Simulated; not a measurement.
# C₅H₁₁NO: single points with varied inputs

Aim: run C₅H₁₁NO under a spread of inputs, and see what each costs and gives.

The runs use an electronic-structure code, Gaussian basis; the settings change from run to run.

## 1. The molecule

An earlier PBE0-D4 in a triple-zeta def2 set relaxation fixed the geometry.

SMILES `CCC(=O)N(C)C`, 18 atoms, charge 0, spin multiplicity 1.

Atoms are counted from 1 here; the program's logs count them from 0.

Bond lengths: C1–C2 1.525 Å, C1–H8 1.092 Å, C1–H9 1.093 Å, C1–H10 1.092 Å, C2–C3 1.515 Å, C2–H11 1.093 Å, C2–H12 1.090 Å, C3–O4 1.219 Å, C3–N5 1.364 Å, N5–C6 1.442 Å, N5–C7 1.438 Å, C6–H13 1.096 Å, C6–H14 1.087 Å, C6–H15 1.095 Å, C7–H16 1.096 Å, C7–H17 1.097 Å, C7–H18 1.086 Å. Angles: C2–C1–H8 110.2°, C2–C1–H9 112.0°, C2–C1–H10 110.8°, H8–C1–H9 107.8°, H8–C1–H10 108.0°, H9–C1–H10 107.8°, C1–C2–C3 111.6°, C1–C2–H11 110.8°, C1–C2–H12 109.7°, C3–C2–H11 112.1°, C3–C2–H12 105.0°, H11–C2–H12 107.3°, C2–C3–O4 119.9°, C2–C3–N5 118.3°, O4–C3–N5 121.7°, C3–N5–C6 119.1°, C3–N5–C7 125.7°, C6–N5–C7 115.1° and more.

As a file:

```mol
C5H11NO
  3D, bonds by distance, orders not assigned

 18 17  0  0  0  0  0  0  0  0999 V2000
    2.0724   -0.9532    0.0975 C   0  0
    0.6782   -1.4716   -0.2381 C   0  0
   -0.1697   -0.4057   -0.9014 C   0  0
   -0.2445   -0.3577   -2.1172 O   0  0
   -0.8066    0.5018   -0.1074 N   0  0
   -1.5819    1.5501   -0.7231 C   0  0
   -0.7318    0.5605    1.3275 C   0  0
    2.5539   -0.5571   -0.7987 H   0  0
    2.0444   -0.1540    0.8421 H   0  0
    2.6992   -1.7555    0.4917 H   0  0
    0.1951   -1.8892    0.6484 H   0  0
    0.7513   -2.2725   -0.9740 H   0  0
   -1.1528    2.5327   -0.4975 H   0  0
   -1.5820    1.3960   -1.7991 H   0  0
   -2.6109    1.5324   -0.3491 H   0  0
   -1.7345    0.5056    1.7664 H   0  0
   -0.2774    1.5039    1.6531 H   0  0
   -0.1398   -0.2553    1.7306 H   0  0
  1  2  8  0
  2  3  8  0
  3  4  8  0
  3  5  8  0
  5  6  8  0
  5  7  8  0
  1  8  8  0
  1  9  8  0
  1 10  8  0
  2 11  8  0
  2 12  8  0
  6 13  8  0
  6 14  8  0
  6 15  8  0
  7 16  8  0
  7 17  8  0
  7 18  8  0
M  END
```

## 2. r2SCANh/6-31G

This run has charge +1, multiplicity 2, atoms shaken by 0.15 Å, D3(BJ) with three-body dispersion, relativity set to scalar, the search for lower states set to off.

Input file in.yaml:

```yaml
crystal:
  periodic: [false, false, false]
  atoms:
    - {symbol: C, position_ang: [1.899098, -1.042756, 0.179805]}
    - {symbol: C, position_ang: [0.433988, -1.579160, -0.262592]}
    - {symbol: C, position_ang: [-0.115560, -0.629536, -1.085084]}
    - {symbol: O, position_ang: [-0.211200, -0.266040, -1.968458]}
    - {symbol: N, position_ang: [-0.752066, 0.479458, -0.204971]}
    - {symbol: C, position_ang: [-1.674032, 1.270652, -0.566055]}
    - {symbol: C, position_ang: [-0.810453, 0.601033, 1.240875]}
    - {symbol: H, position_ang: [2.605112, -0.244542, -0.971927]}
    - {symbol: H, position_ang: [2.070601, -0.242196, 1.143312]}
    - {symbol: H, position_ang: [2.699661, -1.551533, 0.574095]}
    - {symbol: H, position_ang: [0.136337, -1.955375, 0.407713]}
    - {symbol: H, position_ang: [0.822520, -2.161894, -0.990214]}
    - {symbol: H, position_ang: [-1.329114, 2.369428, -0.354684]}
    - {symbol: H, position_ang: [-1.504965, 1.496138, -1.752825]}
    - {symbol: H, position_ang: [-2.573857, 1.265779, -0.398937]}
    - {symbol: H, position_ang: [-1.581174, 0.540845, 1.440417]}
    - {symbol: H, position_ang: [-0.087769, 1.514297, 1.611152]}
    - {symbol: H, position_ang: [0.115051, -0.576838, 1.741861]}
basis:
  gaussian: {orbitals: 6-31G}
total_charge: 1
magnetization: {spin_polarized: true, initial_magnetization: 1}
hamiltonian: {xc: {name: r2SCANh}, dispersion: d3bjatm, pseudopotentials: {relativity: scalar}}
scf: {lower_state_search: off}
```

Run with:

```bash
$ dft run in.yaml --threads 2 --pin off --events-out ev --progress --plain --max-ram 32768MiB --backend cpu
```

Log:

```text
Functional definition: r2SCANh
  name "r2SCANh"
  cite "Bursch, Neugebauer, Ehlert & Grimme, J. Chem. Phys. 156, 134105 (2022) doi:10.1063/5.0086040"
  cite "Furness, Kaplan, Ning, Perdew & Sun, J. Phys. Chem. Lett. 11, 8208 (2020) doi:10.1021/acs.jpclett.0c02405"
  cite "Furness, Kaplan, Ning, Perdew & Sun, J. Phys. Chem. Lett. 11, 9248 (2020) doi:10.1021/acs.jpclett.0c03077"
  parent r2scan
  parameter a = 0.1
  parameter k0 = 0.174
  parameter k1 = 0.065
  parameter a1 = 4.9479
  exchange = (1 - a)*r2scan_x(k0 = k0, k1 = k1, a1 = a1) + a*exact_x
  correlation = r2scan_c
these checks for a lower state are left out or cut short: stability, starts, cluster_reference, orbital_swaps, neighbouring_geometries, increment
1197 factors; integrals over basis functions are off by at most 2.1e-4 eV
mean field evaluation 1: about -8850.5283 eV, gradient 6.1e1 eV
mean field evaluation 2: about -8809.6450 eV, gradient 9.4e1 eV
mean field evaluation 4: about -8869.1668 eV, gradient 8.1e0 eV
mean field evaluation 8: about -8869.6356 eV, gradient 5.4e-1 eV
mean field evaluation 16: about -8869.8379 eV, gradient 5.8e-3 eV
mean field evaluation 32: about -8869.8379 eV, gradient 6.5e-6 eV
mean field -8869.83790652 eV, -325.9605308724 hartree, gradient 6.5e-6 eV, S^2 0.757387; 0 other end points of the search recorded, 0 dependent functions left out
reference -8869.83791413 eV, -325.9605311522 hartree; 28, 27 occupied and 57, 58 virtual orbitals, 1197 factors
Total energy: -8869.97837236 eV, -325.9656928970 hartree
Relativity: scalar
Checks for a lower state left out: stability, starts, cluster_reference, orbital_swaps, neighbouring_geometries, increment
```

Run time: 4.9 s. Hardware: 2 threads of AMD EPYC 7R13, shared host.

⟨S²⟩ 0.757.

## 3. wB97X/aug-cc-pVDZ

Input file in.yaml:

```yaml
crystal:
  periodic: [false, false, false]
  atoms:
    - {symbol: C, position_ang: [2.072379, -0.953178, 0.097485]}
    - {symbol: C, position_ang: [0.678171, -1.471614, -0.238119]}
    - {symbol: C, position_ang: [-0.169670, -0.405699, -0.901404]}
    - {symbol: O, position_ang: [-0.244528, -0.357747, -2.117193]}
    - {symbol: N, position_ang: [-0.806600, 0.501769, -0.107358]}
    - {symbol: C, position_ang: [-1.581890, 1.550074, -0.723082]}
    - {symbol: C, position_ang: [-0.731798, 0.560491, 1.327464]}
    - {symbol: H, position_ang: [2.553874, -0.557096, -0.798683]}
    - {symbol: H, position_ang: [2.044372, -0.153985, 0.842053]}
    - {symbol: H, position_ang: [2.699197, -1.755503, 0.491718]}
    - {symbol: H, position_ang: [0.195091, -1.889204, 0.648446]}
    - {symbol: H, position_ang: [0.751316, -2.272452, -0.973957]}
    - {symbol: H, position_ang: [-1.152837, 2.532739, -0.497487]}
    - {symbol: H, position_ang: [-1.581995, 1.396004, -1.799067]}
    - {symbol: H, position_ang: [-2.610898, 1.532404, -0.349125]}
    - {symbol: H, position_ang: [-1.734465, 0.505643, 1.766442]}
    - {symbol: H, position_ang: [-0.277446, 1.503932, 1.653104]}
    - {symbol: H, position_ang: [-0.139771, -0.255281, 1.730564]}
basis:
  gaussian: {orbitals: aug-cc-pVDZ}
hamiltonian: {xc: {name: wB97X}}
output: {forces: true}
```

Launched as before.

Log:

```text
Functional definition: wB97X
  name "wB97X"
  cite "Chai & Head-Gordon, J. Chem. Phys. 128, 084106 (2008) doi:10.1063/1.2834918"
  cite "Becke, J. Chem. Phys. 107, 8554 (1997) doi:10.1063/1.475007"
  parameter omega = 0.3/bohr
  parameter cx = 0.157706
  parameter cx1 = 0.726479
  parameter cx2 = 1.04760
  parameter cx3 = -5.70635
  parameter cx4 = 13.2794
  parameter css1 = -4.33879
  parameter css2 = 18.2308
  parameter css3 = -31.7430
  parameter css4 = 17.2901
  parameter cos1 = 2.37031
  parameter cos2 = -11.3995
  parameter cos3 = 6.58405
  parameter cos4 = -3.78132
  # The coefficients of nought are those of the uniform gas.
  exchange = spin_sum(e_x_unif_sr(omega)*poly(b97_u_x, 1 - cx, cx1, cx2, cx3, cx4)) + cx*exact_x_sr(omega)
      + exact_x_lr(omega)
  correlation = spin_sum(e_c_pw_same_spin*poly(b97_u_same, 1, css1, css2, css3, css4))
      + integral(e_c_pw_opposite_spin*poly(b97_u_opposite, 1, cos1, cos2, cos3, cos4))
2273 factors; their error is unknown
1070 factors; integrals over basis functions are off by at most 1.4e-6 eV
mean field evaluation 1: about -8892.6617 eV, gradient 6.1e1 eV
mean field evaluation 2: about -8895.7267 eV, gradient 5.3e1 eV
mean field evaluation 4: about -8900.7657 eV, gradient 3.3e0 eV
mean field evaluation 8: about -8900.7894 eV, gradient 6.6e-2 eV
mean field evaluation 16: about -8900.7592 eV, gradient 1.8e-4 eV
mean field -8900.75919245 eV, -327.0968671712 hartree, gradient 1.8e-5 eV, S^2 0.000000; 0 other end points of the search recorded, 0 dependent functions left out
the calculation of the forces begins
reference -8900.75911032 eV, -327.0968641529 hartree; 28, 28 occupied and 232, 232 virtual orbitals, 2273 factors
Total energy: -8900.75911032 eV, -327.0968641529 hartree
Atom 0 at     2.072379    -0.953178     0.097485 Å, force    -0.022328    -0.007663    -0.012538 eV/Å
Atom 1 at     0.678171    -1.471614    -0.238119 Å, force     0.029383    -0.029335    -0.012705 eV/Å
Atom 2 at    -0.169670    -0.405699    -0.901404 Å, force     0.109309    -0.130783     0.479444 eV/Å
Atom 3 at    -0.244528    -0.357747    -2.117193 Å, force    -0.034915     0.018624    -0.680011 eV/Å
Atom 4 at    -0.806600     0.501769    -0.107358 Å, force    -0.044516     0.027034    -0.050150 eV/Å
Atom 5 at    -1.581890     1.550074    -0.723082 Å, force    -0.058423     0.086725    -0.041869 eV/Å
Atom 6 at    -0.731798     0.560491     1.327464 Å, force     0.008235     0.011613     0.140249 eV/Å
Atom 7 at     2.553874    -0.557096    -0.798683 Å, force     0.093070     0.074033    -0.179256 eV/Å
Atom 8 at     2.044372    -0.153985     0.842053 Å, force    -0.014589     0.160894     0.156381 eV/Å
Atom 9 at     2.699197    -1.755503     0.491718 Å, force     0.109029    -0.154159     0.070877 eV/Å
Atom 10 at     0.195091    -1.889204     0.648446 Å, force    -0.093347    -0.066422     0.149068 eV/Å
Atom 11 at     0.751316    -2.272452    -0.973957 Å, force     0.021510    -0.144320    -0.134026 eV/Å
Atom 12 at    -1.152837     2.532739    -0.497487 Å, force     0.088476     0.168760     0.041556 eV/Å
Atom 13 at    -1.581995     1.396004    -1.799067 Å, force    -0.022969    -0.000530    -0.197697 eV/Å
Atom 14 at    -2.610898     1.532404    -0.349125 Å, force    -0.184645    -0.016263     0.068789 eV/Å
Atom 15 at    -1.734465     0.505643     1.766442 Å, force    -0.169707    -0.016882     0.062436 eV/Å
Atom 16 at    -0.277446     1.503932     1.653104 Å, force     0.084153     0.161296     0.041100 eV/Å
Atom 17 at    -0.139771    -0.255281     1.730564 Å, force     0.102273    -0.142623     0.098352 eV/Å
Dipole moment:    -0.017999     0.123500     0.794788 e Å
```

Run time: 26 s. Hardware: 2 threads of AMD EPYC 7R13, shared host; peak memory 1.1 GiB.

Largest force 0.681 eV/Å, dipole 3.86 D.

## 4. r2SCAN/pcseg-2

Set apart from the defaults: charge -1, multiplicity 2, rVV10 dispersion, high accuracy.

Edit in.yaml of step 3 so:

```diff
@@ -22,4 +22,6 @@
 basis:
-  gaussian: {orbitals: aug-cc-pVDZ}
-hamiltonian: {xc: {name: wB97X}}
-output: {forces: true}
+  gaussian: {orbitals: pcseg-2}
+total_charge: -1
+magnetization: {spin_polarized: true, initial_magnetization: 1}
+hamiltonian: {xc: {name: r2SCAN}, dispersion: rvv10}
+accuracy: high
```

Run with:

```bash
$ dft run in.yaml --threads 2 --pin off --events-out ev --progress --plain --max-ram 32768MiB --backend cuda --devices 0, --max-vram 18GiB
```

Log:

```text
Functional definition: r2SCAN+rVV10
  name "r2SCAN+rVV10"
  cite "Furness, Kaplan, Ning, Perdew & Sun, J. Phys. Chem. Lett. 11, 8208 (2020) doi:10.1021/acs.jpclett.0c02405"
  cite "Furness, Kaplan, Ning, Perdew & Sun, J. Phys. Chem. Lett. 11, 9248 (2020) doi:10.1021/acs.jpclett.0c03077"
  cite "Vydrov & Van Voorhis, J. Chem. Phys. 133, 244103 (2010) doi:10.1063/1.3521275"
  cite "Sabatini, Gorni & de Gironcoli, Phys. Rev. B 87, 041108(R) (2013) doi:10.1103/PhysRevB.87.041108"
  cite "Ning et al., Phys. Rev. B 106, 075422 (2022) doi:10.1103/PhysRevB.106.075422"
  parent "r2scan"
  parameter k0 = 0.174
  parameter k1 = 0.065
  parameter a1 = 4.9479
  exchange = r2scan_x(k0 = k0, k1 = k1, a1 = a1)
  correlation = r2scan_c + rvv10(11.95, 0.0093)
6917 factors; integrals over basis functions are off by at most 3.0e-8 eV
mean field evaluation 1: about -8881.4595 eV, gradient 5.5e1 eV
mean field evaluation 2: about -8799.6710 eV, gradient 1.2e2 eV
mean field evaluation 4: about -8895.9223 eV, gradient 7.8e0 eV
mean field evaluation 8: about -8896.4752 eV, gradient 1.5e0 eV
mean field evaluation 16: about -8896.4756 eV, gradient 1.8e-2 eV
mean field evaluation 32: about -8896.4756 eV, gradient 3.5e-6 eV
mean field evaluation 64: about -8896.1290 eV, gradient 2.3e-3 eV
mean field -8896.47560600 eV, -326.9394482728 hartree, gradient 4.3e-8 eV, S^2 0.751688; 8 other end points of the search recorded, 0 dependent functions left out
reference -8896.47561161 eV, -326.9394484790 hartree; 29, 28 occupied and 335, 336 virtual orbitals, 6917 factors
Total energy: -8896.47561161 eV, -326.9394484790 hartree
```

Run time: 50 s. Hardware: 1 × H100 (card shared with other runs) with 2 threads of AMD EPYC 7R13, shared host; peak host memory 1.9 GiB.

⟨S²⟩ 0.752.

## 5. RPBE/aug-cc-pVTZ

Options: charge +1, multiplicity 2, the search for lower states set to off.

Edit in.yaml of step 4 so:

```diff
@@ -22,6 +22,6 @@
 basis:
-  gaussian: {orbitals: pcseg-2}
-total_charge: -1
+  gaussian: {orbitals: aug-cc-pVTZ}
+total_charge: 1
 magnetization: {spin_polarized: true, initial_magnetization: 1}
-hamiltonian: {xc: {name: r2SCAN}, dispersion: rvv10}
-accuracy: high
+hamiltonian: {xc: {name: RPBE}}
+scf: {lower_state_search: off}
```

Same command.

Log:

```text
Functional definition: RPBE
  name "RPBE"
  cite "Hammer, Hansen & Nørskov, Phys. Rev. B 59, 7413 (1999) doi:10.1103/PhysRevB.59.7413"
  cite "Perdew, Burke & Ernzerhof, Phys. Rev. Lett. 77, 3865 (1996) doi:10.1103/PhysRevLett.77.3865"
  parameter kappa = 0.804
  parameter beta = 0.06672455060314922
  exchange = rpbe_x(kappa = kappa, mu = beta*pi^2/3)
  correlation = pbe_c(beta = beta)
these checks for a lower state are left out or cut short: stability, starts, cluster_reference, orbital_swaps, neighbouring_geometries, increment
2113 factors; their error is unknown
mean field evaluation 1: about -8871.1445 eV, gradient 7.6e1 eV
mean field evaluation 2: about -8836.7508 eV, gradient 1.1e2 eV
mean field evaluation 4: about -8890.0183 eV, gradient 3.9e1 eV
mean field evaluation 8: about -8896.6601 eV, gradient 5.0e0 eV
mean field evaluation 16: about -8896.7998 eV, gradient 2.6e-1 eV
mean field evaluation 32: about -8896.7335 eV, gradient 2.6e-5 eV
mean field -8896.73351314 eV, -326.9489261854 hartree, gradient 8.3e-6 eV, S^2 0.758091; 0 other end points of the search recorded, 0 dependent functions left out
reference -8896.73357267 eV, -326.9489283731 hartree; 28, 27 occupied and 547, 548 virtual orbitals, 2113 factors
Total energy: -8896.73357267 eV, -326.9489283731 hartree
Checks for a lower state left out: stability, starts, cluster_reference, orbital_swaps, neighbouring_geometries, increment
```

It took 9 s on 1 × H100 (card shared with other runs) with 2 threads of AMD EPYC 7R13, shared host; peak host memory 1.2 GiB.

⟨S²⟩ 0.758.

## 6. SPW92/aug-cc-pVTZ

Options: a grid of angular degree 11.

Edit in.yaml of step 5 so:

```diff
@@ -22,6 +22,3 @@
 basis:
-  gaussian: {orbitals: aug-cc-pVTZ}
-total_charge: 1
-magnetization: {spin_polarized: true, initial_magnetization: 1}
-hamiltonian: {xc: {name: RPBE}}
-scf: {lower_state_search: off}
+  gaussian: {orbitals: aug-cc-pVTZ, final_grid: {core_spheres: 5, valence_spheres: 4, degree: 11}}
+hamiltonian: {xc: {name: SPW92}}
```

The command is unchanged.

Log:

```text
Functional definition: SPW92
  name "SPW92"
  cite "Dirac, Proc. Camb. Phil. Soc. 26, 376 (1930) doi:10.1017/S0305004100016108"
  cite "Slater, Phys. Rev. 81, 385 (1951) doi:10.1103/PhysRev.81.385"
  cite "Perdew & Wang, Phys. Rev. B 45, 13244 (1992) doi:10.1103/PhysRevB.45.13244"
  exchange = slater_x
  correlation = pw_c
2113 factors; their error is unknown
mean field evaluation 1: about -8802.7480 eV, gradient 1.1e2 eV
mean field evaluation 2: about -8695.1945 eV, gradient 2.1e2 eV
mean field evaluation 4: about -8827.1649 eV, gradient 2.4e1 eV
mean field evaluation 8: about -8828.3011 eV, gradient 3.6e-1 eV
mean field -8828.23988512 eV, -324.4318317824 hartree, gradient 1.1e-5 eV, S^2 0.000000; 0 other end points of the search recorded, 0 dependent functions left out
reference -8828.23997279 eV, -324.4318350041 hartree; 28, 28 occupied and 547, 547 virtual orbitals, 2113 factors
Total energy: -8828.23997279 eV, -324.4318350041 hartree
```

Run time: 8.5 s. Hardware: 1 × H100 (card shared with other runs) with 2 threads of AMD EPYC 7R13, shared host; peak host memory 1.1 GiB.

## 7. wB97/aug-cc-pVTZ

Set apart from the defaults: charge +1, multiplicity 2, atoms shaken by 0.03 Å.

Input file in.yaml:

```yaml
crystal:
  periodic: [false, false, false]
  atoms:
    - {symbol: C, position_ang: [2.091470, -0.953266, 0.053747]}
    - {symbol: C, position_ang: [0.660229, -1.450771, -0.250102]}
    - {symbol: C, position_ang: [-0.137275, -0.421908, -0.871289]}
    - {symbol: O, position_ang: [-0.216446, -0.371711, -2.121410]}
    - {symbol: N, position_ang: [-0.773814, 0.499347, -0.102883]}
    - {symbol: C, position_ang: [-1.564832, 1.551827, -0.697252]}
    - {symbol: C, position_ang: [-0.667749, 0.562179, 1.366563]}
    - {symbol: H, position_ang: [2.601203, -0.559370, -0.770438]}
    - {symbol: H, position_ang: [2.092794, -0.165525, 0.843165]}
    - {symbol: H, position_ang: [2.683349, -1.724583, 0.449699]}
    - {symbol: H, position_ang: [0.209902, -1.903658, 0.631028]}
    - {symbol: H, position_ang: [0.696962, -2.287060, -0.964875]}
    - {symbol: H, position_ang: [-1.126977, 2.522459, -0.520067]}
    - {symbol: H, position_ang: [-1.608774, 1.375993, -1.817536]}
    - {symbol: H, position_ang: [-2.549212, 1.535592, -0.356646]}
    - {symbol: H, position_ang: [-1.722643, 0.476850, 1.767687]}
    - {symbol: H, position_ang: [-0.259056, 1.488615, 1.727738]}
    - {symbol: H, position_ang: [-0.213275, -0.241056, 1.733098]}
basis:
  gaussian: {orbitals: aug-cc-pVTZ}
total_charge: 1
magnetization: {spin_polarized: true, initial_magnetization: 1}
hamiltonian: {xc: {name: wB97}}
output: {forces: true}
```

Launched as before.

Log:

```text
Functional definition: wB97
  name "wB97"
  cite "Chai & Head-Gordon, J. Chem. Phys. 128, 084106 (2008) doi:10.1063/1.2834918"
  cite "Becke, J. Chem. Phys. 107, 8554 (1997) doi:10.1063/1.475007"
  parameter omega = 0.4/bohr
  parameter cx1 = 1.13116
  parameter cx2 = -2.74915
  parameter cx3 = 12.0900
  parameter cx4 = -5.71642
  parameter css1 = -2.55352
  parameter css2 = 11.8926
  parameter css3 = -26.9452
  parameter css4 = 17.0927
  parameter cos1 = 3.99051
  parameter cos2 = -17.0066
  parameter cos3 = 1.07292
  parameter cos4 = 8.88211
  # The coefficients of nought are those of the uniform gas.
  exchange = spin_sum(e_x_unif_sr(omega)*poly(b97_u_x, 1, cx1, cx2, cx3, cx4)) + exact_x_lr(omega)
  correlation = spin_sum(e_c_pw_same_spin*poly(b97_u_same, 1, css1, css2, css3, css4))
      + integral(e_c_pw_opposite_spin*poly(b97_u_opposite, 1, cos1, cos2, cos3, cos4))
2113 factors; their error is unknown
1202 factors; integrals over basis functions are off by at most 2.8e-5 eV
mean field evaluation 1: about -8884.1432 eV, gradient 4.8e1 eV
mean field evaluation 2: about -8887.5541 eV, gradient 4.4e1 eV
mean field evaluation 4: about -8894.1128 eV, gradient 3.2e0 eV
mean field evaluation 8: about -8894.2199 eV, gradient 4.4e-1 eV
mean field evaluation 16: about -8894.1623 eV, gradient 1.1e-2 eV
mean field evaluation 32: about -8894.1623 eV, gradient 5.4e-5 eV
mean field -8894.16230146 eV, -326.8544358988 hartree, gradient 1.5e-5 eV, S^2 0.797847; 2 other end points of the search recorded, 0 dependent functions left out
the calculation of the forces begins
reference -8894.16228572 eV, -326.8544353204 hartree; 28, 27 occupied and 547, 548 virtual orbitals, 2113 factors
Total energy: -8894.16228572 eV, -326.8544353204 hartree
Atom 0 at     2.091470    -0.953266     0.053747 Å, force    -1.509206     1.000580     1.697670 eV/Å
Atom 1 at     0.660229    -1.450771    -0.250102 Å, force     1.586988    -1.982074     0.463494 eV/Å
Atom 2 at    -0.137275    -0.421908    -0.871289 Å, force     0.198403    -0.860885    -2.720360 eV/Å
Atom 3 at    -0.216446    -0.371711    -2.121410 Å, force    -0.406688     0.783611     1.627127 eV/Å
Atom 4 at    -0.773814     0.499347    -0.102883 Å, force    -0.899034     2.008601     1.454379 eV/Å
Atom 5 at    -1.564832     1.551827    -0.697252 Å, force     1.197494    -0.516736    -3.253486 eV/Å
Atom 6 at    -0.667749     0.562179     1.366563 Å, force    -3.651537     1.792070    -1.461683 eV/Å
Atom 7 at     2.601203    -0.559370    -0.770438 Å, force     0.531185     0.581637    -1.566317 eV/Å
Atom 8 at     2.092794    -0.165525     0.843165 Å, force    -0.130575    -0.363896    -0.493633 eV/Å
Atom 9 at     2.683349    -1.724583     0.449699 Å, force     0.693841    -1.305041     0.483124 eV/Å
Atom 10 at     0.209902    -1.903658     0.631028 Å, force    -0.110834     0.267335     0.240667 eV/Å
Atom 11 at     0.696962    -2.287060    -0.964875 Å, force     0.117709     0.387362     0.054812 eV/Å
Atom 12 at    -1.126977     2.522459    -0.520067 Å, force     0.314322     0.328383     0.307457 eV/Å
Atom 13 at    -1.608774     1.375993    -1.817536 Å, force     0.205151     0.274605     1.385850 eV/Å
Atom 14 at    -2.549212     1.535592    -0.356646 Å, force    -1.707290    -0.129258     1.116563 eV/Å
Atom 15 at    -1.722643     0.476850     1.767687 Å, force     0.844076     0.390561    -0.552323 eV/Å
Atom 16 at    -0.259056     1.488615     1.727738 Å, force     0.302252     0.562466    -0.195086 eV/Å
Atom 17 at    -0.213275    -0.241056     1.733098 Å, force     2.423742    -3.219322     1.411746 eV/Å
Dipole moment:    -0.430854     0.424045     0.746673 e Å
```

Run time: 22 s. Hardware: 1 × H100 (card shared with other runs) with 2 threads of AMD EPYC 7R13, shared host; peak host memory 1.6 GiB.

Largest force 4.322 eV/Å, ⟨S²⟩ 0.798.

(Continued in part 2 of 2.)
